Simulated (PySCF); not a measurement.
# From one method to the next for AtS

Starting from one script, swap the method and compare what comes out for AtS.

Computed with PySCF 2.14.0. Level: each script names its method and basis.

7 further runs of the same task are left out: 1 for a known fault of the program, 6 that didn't finish.

## (1) Starting geometry

AtS: 2 atoms, charge 0, spin multiplicity 2.

Bond lengths: At1–S2 2.531 Å.

## (2) The run that the others are compared with

input.py

```python
from pyscf import gto, scf, mp

mol = gto.M(
    atom='At 0 0 0; S 0 0 2.531',
    basis='sbkjc',
    ecp={'At': 'sbkjc', 'S': 'sbkjc'},
    charge=0,
    spin=1,
    verbose=4,
)
mf = scf.UHF(mol)
mf.kernel()
mp.MP2(mf).kernel()
mf.dip_moment()
print('orbital energies (hartree):', [e[max(0, n-3):n+3].round(4) for e, n in zip(mf.mo_energy, mol.nelec)])
```

Command:

```bash
> python input.py
```

Its log is not repeated here.

In short: E(SCF) = -20.806402 Eh, 14 cycles, E(MP2) − E(SCF) = -0.04260 Eh, ⟨S²⟩ = 0.868, μ = 1.02 D (of the SCF density).

The bond length is a typed value, not an optimised one.

## (3) Bhandhlyp (UKS)

Variant 1 changes functional: none (Hartree–Fock) → bhandhlyp; SCF type: UHF → UKS; step after the SCF: mp2 → analyze.

input.py, as its differences from that of step 2:

```diff
@@ -1,2 +1,2 @@
-from pyscf import gto, scf, mp
+from pyscf import gto, dft
 
@@ -10,5 +10,5 @@
 )
-mf = scf.UHF(mol)
+mf = dft.UKS(mol, xc='bhandhlyp')
 mf.kernel()
-mp.MP2(mf).kernel()
+mf.mulliken_pop()
 mf.dip_moment()
```

Command:

```bash
> python input.py
```

The program printed:

```text
PySCF version 2.14.0

[INPUT] verbose = 4
[INPUT] num. atoms = 2
[INPUT] num. electrons = 13
[INPUT] charge = 0
[INPUT] spin (= nelec alpha-beta = 2S) = 1
[INPUT] symmetry False subgroup None
[INPUT] Mole.unit = angstrom
[INPUT] Symbol           X                Y                Z      unit          X                Y                Z       unit  Magmom
[INPUT]  1 At     0.000000000000   0.000000000000   0.000000000000 AA    0.000000000000   0.000000000000   0.000000000000 Bohr   0.0
[INPUT]  2 S      0.000000000000   0.000000000000   2.531000000000 AA    0.000000000000   0.000000000000   4.782896821274 Bohr   0.0

nuclear repulsion = 8.78128915789807
number of shells = 8
number of NR pGTOs = 36
number of NR cGTOs = 16
basis = sbkjc
ecp = {'At': 'sbkjc', 'S': 'sbkjc'}

******** <class 'pyscf.dft.uks.UKS'> ********
method = UKS
initial guess = minao
damping factor = 0
level_shift factor = 0
DIIS = <class 'pyscf.scf.diis.CDIIS'>
diis_start_cycle = 1
diis_space = 8
diis_damp = 0
SCF conv_tol = 1e-09
SCF conv_tol_grad = None
SCF max_cycles = 50
direct_scf = True
direct_scf_tol = 1e-13
number electrons alpha = 7  beta = 6
XC library pyscf.dft.libxc version 7.0.0
    S. Lehtola, C. Steigemann, M. J.T. Oliveira, and M. A.L. Marques.,  SoftwareX 7, 1–5 (2018)
XC functionals = bhandhlyp
    A. D. Becke.,  J. Chem. Phys. 98, 1372 (1993)
    Defined through Gaussian implementation.
radial grids:
    Treutler-Ahlrichs [JCP 102, 346 (1995); DOI:10.1063/1.469408] (M4) radial grids

becke partition: Becke, JCP 88, 2547 (1988); DOI:10.1063/1.454033
pruning grids: <function nwchem_prune>
grids dens level: 3
symmetrized grids: False
atomic radii adjust function: <function treutler_atomic_radii_adjust>
small_rho_cutoff = 0
Set gradient conv threshold to 3.16228e-05
tot grids = 42888
init E= -20.6507352969356
[... the frontier-level lines of each cycle are left out ...]

cycle= 1 E= -21.0750162770197  delta_E= -0.424  |g|= 0.259  |ddm|= 1.87
cycle= 2 E= -21.0516103790903  delta_E= 0.0234  |g|= 0.297  |ddm|= 0.875
cycle= 3 E= -21.1406221909173  delta_E= -0.089  |g|= 0.0479  |ddm|= 0.549
cycle= 4 E= -21.1435369940103  delta_E= -0.00291  |g|= 0.0074  |ddm|= 0.108
cycle= 5 E= -21.1439000696263  delta_E= -0.000363  |g|= 0.00406  |ddm|= 0.0425
cycle= 6 E= -21.1440494077762  delta_E= -0.000149  |g|= 0.0011  |ddm|= 0.0443
cycle= 7 E= -21.144056755197  delta_E= -7.35e-06  |g|= 0.000643  |ddm|= 0.00681
cycle= 8 E= -21.144060928917  delta_E= -4.17e-06  |g|= 0.000271  |ddm|= 0.00926
cycle= 9 E= -21.1440614088747  delta_E= -4.8e-07  |g|= 4.66e-05  |ddm|= 0.00267
cycle= 10 E= -21.1440614123243  delta_E= -3.45e-09  |g|= 9.89e-06  |ddm|= 0.000214
cycle= 11 E= -21.1440614126778  delta_E= -3.54e-10  |g|= 1.35e-06  |ddm|= 6.29e-05
Extra cycle  E= -21.1440614126789  delta_E= -1.05e-12  |g|= 1.23e-06  |ddm|= 5.11e-06
converged SCF energy = -21.1440614126789  <S^2> = 0.75758012  2S+1 = 2.0075658
 ** Mulliken pop       alpha | beta **
pop of  0 At 6s        0.96304 | 0.96185
pop of  0 At 7s        0.03576 | 0.03471
pop of  0 At 6px       0.88175 | 0.77393
pop of  0 At 6py       0.87941 | 0.87117
pop of  0 At 6pz       0.45976 | 0.53772
pop of  0 At 7px       0.11868 | 0.11978
pop of  0 At 7py       0.12101 | 0.12144
pop of  0 At 7pz      -0.01412 | -0.00638
pop of  1 S 3s        0.81522 | 0.80779
pop of  1 S 4s        0.19199 | 0.19545
pop of  1 S 3px       0.77072 | 0.11016
pop of  1 S 3py       0.74471 | 0.68111
pop of  1 S 3pz       0.43704 | 0.36657
pop of  1 S 4px       0.22885 | 0.06217
pop of  1 S 4py       0.25487 | 0.26024
pop of  1 S 4pz       0.11131 | 0.10230
In total             7.00000 | 6.00000
 ** Mulliken atomic charges   ( Nelec_alpha | Nelec_beta ) **
charge of  0At =      0.14051  (     3.44528      3.41421 )
charge of  1S =     -0.14051  (     3.55472      2.58579 )
Dipole moment(X, Y, Z, Debye):  0.00000,  0.00000, -1.35162
orbital energies (hartree): [array([-0.3733, -0.3213, -0.3012, -0.0974,  0.1525,  0.1655]), array([-0.3635, -0.3388, -0.2907, -0.133 , -0.0855,  0.1529])]
```

Run time: 1.4 s. Hardware: 1 thread, shared host.

This run: E(SCF) = -21.144061 Eh, 11 cycles, ⟨S²⟩ = 0.758, μ = 1.35 D.

## (4) Population analysis

Variant 2 changes step after the SCF: mp2 → analyze.

input.py, as its differences from that of step 2:

```diff
@@ -1,2 +1,2 @@
-from pyscf import gto, scf, mp
+from pyscf import gto, scf
 
@@ -12,3 +12,3 @@
 mf.kernel()
-mp.MP2(mf).kernel()
+mf.mulliken_pop()
 mf.dip_moment()
```

Command:

```bash
> python input.py
```

The program printed:

```text
[... 20 set-up lines left out, the same as in an earlier log ...]
******** <class 'pyscf.scf.uhf.UHF'> ********
method = UHF
[... 14 set-up lines left out, the same as in an earlier log ...]
init E= -20.1389548515478
[... the frontier-level lines of each cycle are left out ...]

cycle= 1 E= -20.7648228271403  delta_E= -0.626  |g|= 0.176  |ddm|= 1.79
cycle= 2 E= -20.7946065488017  delta_E= -0.0298  |g|= 0.0832  |ddm|= 0.46
cycle= 3 E= -20.8024743124104  delta_E= -0.00787  |g|= 0.0202  |ddm|= 0.151
cycle= 4 E= -20.8040556302727  delta_E= -0.00158  |g|= 0.0117  |ddm|= 0.0697
cycle= 5 E= -20.8049722699305  delta_E= -0.000917  |g|= 0.00736  |ddm|= 0.0651
cycle= 6 E= -20.8054025913611  delta_E= -0.00043  |g|= 0.00601  |ddm|= 0.0488
cycle= 7 E= -20.8059037026132  delta_E= -0.000501  |g|= 0.00466  |ddm|= 0.0707
cycle= 8 E= -20.8063921856491  delta_E= -0.000488  |g|= 0.00139  |ddm|= 0.165
cycle= 9 E= -20.8063773518088  delta_E= 1.48e-05  |g|= 0.00122  |ddm|= 0.0476
cycle= 10 E= -20.8064018319643  delta_E= -2.45e-05  |g|= 6.84e-05  |ddm|= 0.0302
cycle= 11 E= -20.8064018384282  delta_E= -6.46e-09  |g|= 3.41e-05  |ddm|= 0.000297
cycle= 12 E= -20.806401852062  delta_E= -1.36e-08  |g|= 1.03e-05  |ddm|= 0.000978
cycle= 13 E= -20.8064018534251  delta_E= -1.36e-09  |g|= 2.93e-06  |ddm|= 0.000167
cycle= 14 E= -20.8064018535502  delta_E= -1.25e-10  |g|= 2.77e-07  |ddm|= 7.21e-05
Extra cycle  E= -20.8064018535504  delta_E= -1.6e-13  |g|= 1.59e-07  |ddm|= 7.55e-07
converged SCF energy = -20.8064018535504  <S^2> = 0.8680115  2S+1 = 2.1147213
 ** Mulliken pop       alpha | beta **
pop of  0 At 6s        0.95038 | 0.94683
pop of  0 At 7s        0.05436 | 0.04477
pop of  0 At 6px       0.87171 | 0.85626
pop of  0 At 6py       0.87172 | 0.85050
pop of  0 At 6pz       0.30619 | 0.64214
pop of  0 At 7px       0.12918 | 0.12515
pop of  0 At 7py       0.12917 | 0.12596
pop of  0 At 7pz      -0.02683 | 0.00663
pop of  1 S 3s        0.80762 | 0.80076
pop of  1 S 4s        0.19368 | 0.20173
pop of  1 S 3px       0.76443 | 0.41084
pop of  1 S 3py       0.76792 | 0.32917
pop of  1 S 3pz       0.56016 | 0.26848
pop of  1 S 4px       0.23468 | 0.16637
pop of  1 S 4py       0.23119 | 0.13575
pop of  1 S 4pz       0.15444 | 0.08865
In total             7.00000 | 6.00000
 ** Mulliken atomic charges   ( Nelec_alpha | Nelec_beta ) **
charge of  0At =      0.11588  (     3.28588      3.59824 )
charge of  1S =     -0.11588  (     3.71412      2.40176 )
Dipole moment(X, Y, Z, Debye):  0.00000, -0.00000, -1.02119
orbital energies (hartree): [array([-0.4515, -0.3707, -0.357 , -0.0178,  0.2306,  0.2362]), array([-0.4281, -0.3895, -0.3465, -0.0157,  0.0049,  0.2241])]
```

Wall time 0.65 s (1 thread, shared host).

This run: E(SCF) = -20.806402 Eh (no change), 14 cycles, ⟨S²⟩ = 0.868, μ = 1.02 D.

## (5) 0.5*hf+0.5*b88,lyp (UKS)

Variant 3 changes functional: none (Hartree–Fock) → 0.5*hf+0.5*b88,lyp; SCF type: UHF → UKS; step after the SCF: mp2 → analyze.

input.py, as its differences from that of step 2:

```diff
@@ -1,2 +1,2 @@
-from pyscf import gto, scf, mp
+from pyscf import gto, dft
 
@@ -10,5 +10,5 @@
 )
-mf = scf.UHF(mol)
+mf = dft.UKS(mol, xc='0.5*hf+0.5*b88,lyp')
 mf.kernel()
-mp.MP2(mf).kernel()
+mf.mulliken_pop()
 mf.dip_moment()
```

Command:

```bash
> python input.py
```

The program printed:

```text
[... 37 set-up lines left out, the same as in an earlier log ...]
XC functionals = 0.5*hf+0.5*b88,lyp
    A. D. Becke.,  Phys. Rev. A 38, 3098 (1988)
    C. Lee, W. Yang, and R. G. Parr.,  Phys. Rev. B 37, 785 (1988)
    B. Miehlich, A. Savin, H. Stoll, and H. Preuss.,  Chem. Phys. Lett. 157, 200 (1989)
[... 11 set-up lines left out, the same as in an earlier log ...]
init E= -20.6507352969356
[... the frontier-level lines of each cycle are left out ...]

cycle= 1 E= -21.0750162770197  delta_E= -0.424  |g|= 0.259  |ddm|= 1.87
cycle= 2 E= -21.0516103790903  delta_E= 0.0234  |g|= 0.297  |ddm|= 0.875
cycle= 3 E= -21.1406221909173  delta_E= -0.089  |g|= 0.0479  |ddm|= 0.549
cycle= 4 E= -21.1435369940103  delta_E= -0.00291  |g|= 0.0074  |ddm|= 0.108
cycle= 5 E= -21.1439000696263  delta_E= -0.000363  |g|= 0.00406  |ddm|= 0.0425
cycle= 6 E= -21.1440494077762  delta_E= -0.000149  |g|= 0.0011  |ddm|= 0.0443
cycle= 7 E= -21.144056755197  delta_E= -7.35e-06  |g|= 0.000643  |ddm|= 0.00681
cycle= 8 E= -21.144060928917  delta_E= -4.17e-06  |g|= 0.000271  |ddm|= 0.00926
cycle= 9 E= -21.1440614088747  delta_E= -4.8e-07  |g|= 4.66e-05  |ddm|= 0.00267
cycle= 10 E= -21.1440614123243  delta_E= -3.45e-09  |g|= 9.89e-06  |ddm|= 0.000214
cycle= 11 E= -21.1440614126778  delta_E= -3.54e-10  |g|= 1.35e-06  |ddm|= 6.29e-05
Extra cycle  E= -21.1440614126789  delta_E= -1.05e-12  |g|= 1.23e-06  |ddm|= 5.11e-06
converged SCF energy = -21.1440614126789  <S^2> = 0.75758012  2S+1 = 2.0075658
 ** Mulliken pop       alpha | beta **
pop of  0 At 6s        0.96304 | 0.96185
pop of  0 At 7s        0.03576 | 0.03471
pop of  0 At 6px       0.88175 | 0.77393
pop of  0 At 6py       0.87941 | 0.87117
pop of  0 At 6pz       0.45976 | 0.53772
pop of  0 At 7px       0.11868 | 0.11978
pop of  0 At 7py       0.12101 | 0.12144
pop of  0 At 7pz      -0.01412 | -0.00638
pop of  1 S 3s        0.81522 | 0.80779
pop of  1 S 4s        0.19199 | 0.19545
pop of  1 S 3px       0.77072 | 0.11016
pop of  1 S 3py       0.74471 | 0.68111
pop of  1 S 3pz       0.43704 | 0.36657
pop of  1 S 4px       0.22885 | 0.06217
pop of  1 S 4py       0.25487 | 0.26024
pop of  1 S 4pz       0.11131 | 0.10230
In total             7.00000 | 6.00000
 ** Mulliken atomic charges   ( Nelec_alpha | Nelec_beta ) **
charge of  0At =      0.14051  (     3.44528      3.41421 )
charge of  1S =     -0.14051  (     3.55472      2.58579 )
Dipole moment(X, Y, Z, Debye):  0.00000,  0.00000, -1.35162
orbital energies (hartree): [array([-0.3733, -0.3213, -0.3012, -0.0974,  0.1525,  0.1655]), array([-0.3635, -0.3388, -0.2907, -0.133 , -0.0855,  0.1529])]
```

It took 1.4 s on 1 thread, shared host.

This run: E(SCF) = -21.144061 Eh, 11 cycles, ⟨S²⟩ = 0.758, μ = 1.35 D.

## (6) SCF alone

Variant 4 changes step after the SCF: mp2 → none.

input.py, as its differences from that of step 2:

```diff
@@ -1,2 +1,2 @@
-from pyscf import gto, scf, mp
+from pyscf import gto, scf
 
@@ -12,3 +12,2 @@
 mf.kernel()
-mp.MP2(mf).kernel()
 mf.dip_moment()
```

Command:

```bash
> python input.py
```

The program printed:

```text
[... 36 set-up lines left out, the same as in an earlier log ...]
init E= -20.1389548515478
[... the frontier-level lines of each cycle are left out ...]

cycle= 1 E= -20.7648228271403  delta_E= -0.626  |g|= 0.176  |ddm|= 1.79
cycle= 2 E= -20.7946065488017  delta_E= -0.0298  |g|= 0.0832  |ddm|= 0.46
cycle= 3 E= -20.8024743124104  delta_E= -0.00787  |g|= 0.0202  |ddm|= 0.151
cycle= 4 E= -20.8040556302727  delta_E= -0.00158  |g|= 0.0117  |ddm|= 0.0697
cycle= 5 E= -20.8049722699305  delta_E= -0.000917  |g|= 0.00736  |ddm|= 0.0651
cycle= 6 E= -20.8054025913611  delta_E= -0.00043  |g|= 0.00601  |ddm|= 0.0488
cycle= 7 E= -20.8059037026132  delta_E= -0.000501  |g|= 0.00466  |ddm|= 0.0707
cycle= 8 E= -20.8063921856491  delta_E= -0.000488  |g|= 0.00139  |ddm|= 0.165
cycle= 9 E= -20.8063773518088  delta_E= 1.48e-05  |g|= 0.00122  |ddm|= 0.0476
cycle= 10 E= -20.8064018319643  delta_E= -2.45e-05  |g|= 6.84e-05  |ddm|= 0.0302
cycle= 11 E= -20.8064018384282  delta_E= -6.46e-09  |g|= 3.41e-05  |ddm|= 0.000297
cycle= 12 E= -20.806401852062  delta_E= -1.36e-08  |g|= 1.03e-05  |ddm|= 0.000978
cycle= 13 E= -20.8064018534251  delta_E= -1.36e-09  |g|= 2.93e-06  |ddm|= 0.000167
cycle= 14 E= -20.8064018535502  delta_E= -1.25e-10  |g|= 2.77e-07  |ddm|= 7.21e-05
Extra cycle  E= -20.8064018535504  delta_E= -1.6e-13  |g|= 1.59e-07  |ddm|= 7.55e-07
converged SCF energy = -20.8064018535504  <S^2> = 0.8680115  2S+1 = 2.1147213
Dipole moment(X, Y, Z, Debye):  0.00000, -0.00000, -1.02119
orbital energies (hartree): [array([-0.4515, -0.3707, -0.357 , -0.0178,  0.2306,  0.2362]), array([-0.4281, -0.3895, -0.3465, -0.0157,  0.0049,  0.2241])]
```

Wall time 0.66 s (1 thread, shared host).

Outcome: E(SCF) = -20.806402 Eh (no change), 14 cycles, ⟨S²⟩ = 0.868, μ = 1.02 D.

## (7) All runs together

```csv
run,E(SCF) (hartree),from base (eV),cycles,"gap, α spin (eV)",SCF dipole (D),after the SCF
base,-20.806402,0,14,9.23,1.02,MP2 correlation -1.159 eV
bhandhlyp (UKS),-21.144061,not comparable,11,5.55,1.35,n/a
population analysis,-20.806402,0.0000,14,9.23,1.02,n/a
"0.5*hf+0.5*b88,lyp (UKS)",-21.144061,not comparable,11,5.55,1.35,n/a
SCF alone,-20.806402,0.0000,14,9.23,1.02,n/a
```

Wall time on 1 thread, shared host, start-up included: base 0.85 s; bhandhlyp (UKS) 1.4 s; population analysis 0.65 s; 0.5*hf+0.5*b88,lyp (UKS) 1.4 s; SCF alone 0.66 s.

**Reading.** Total energies of different functionals can't be compared with each other; differences within one functional can.
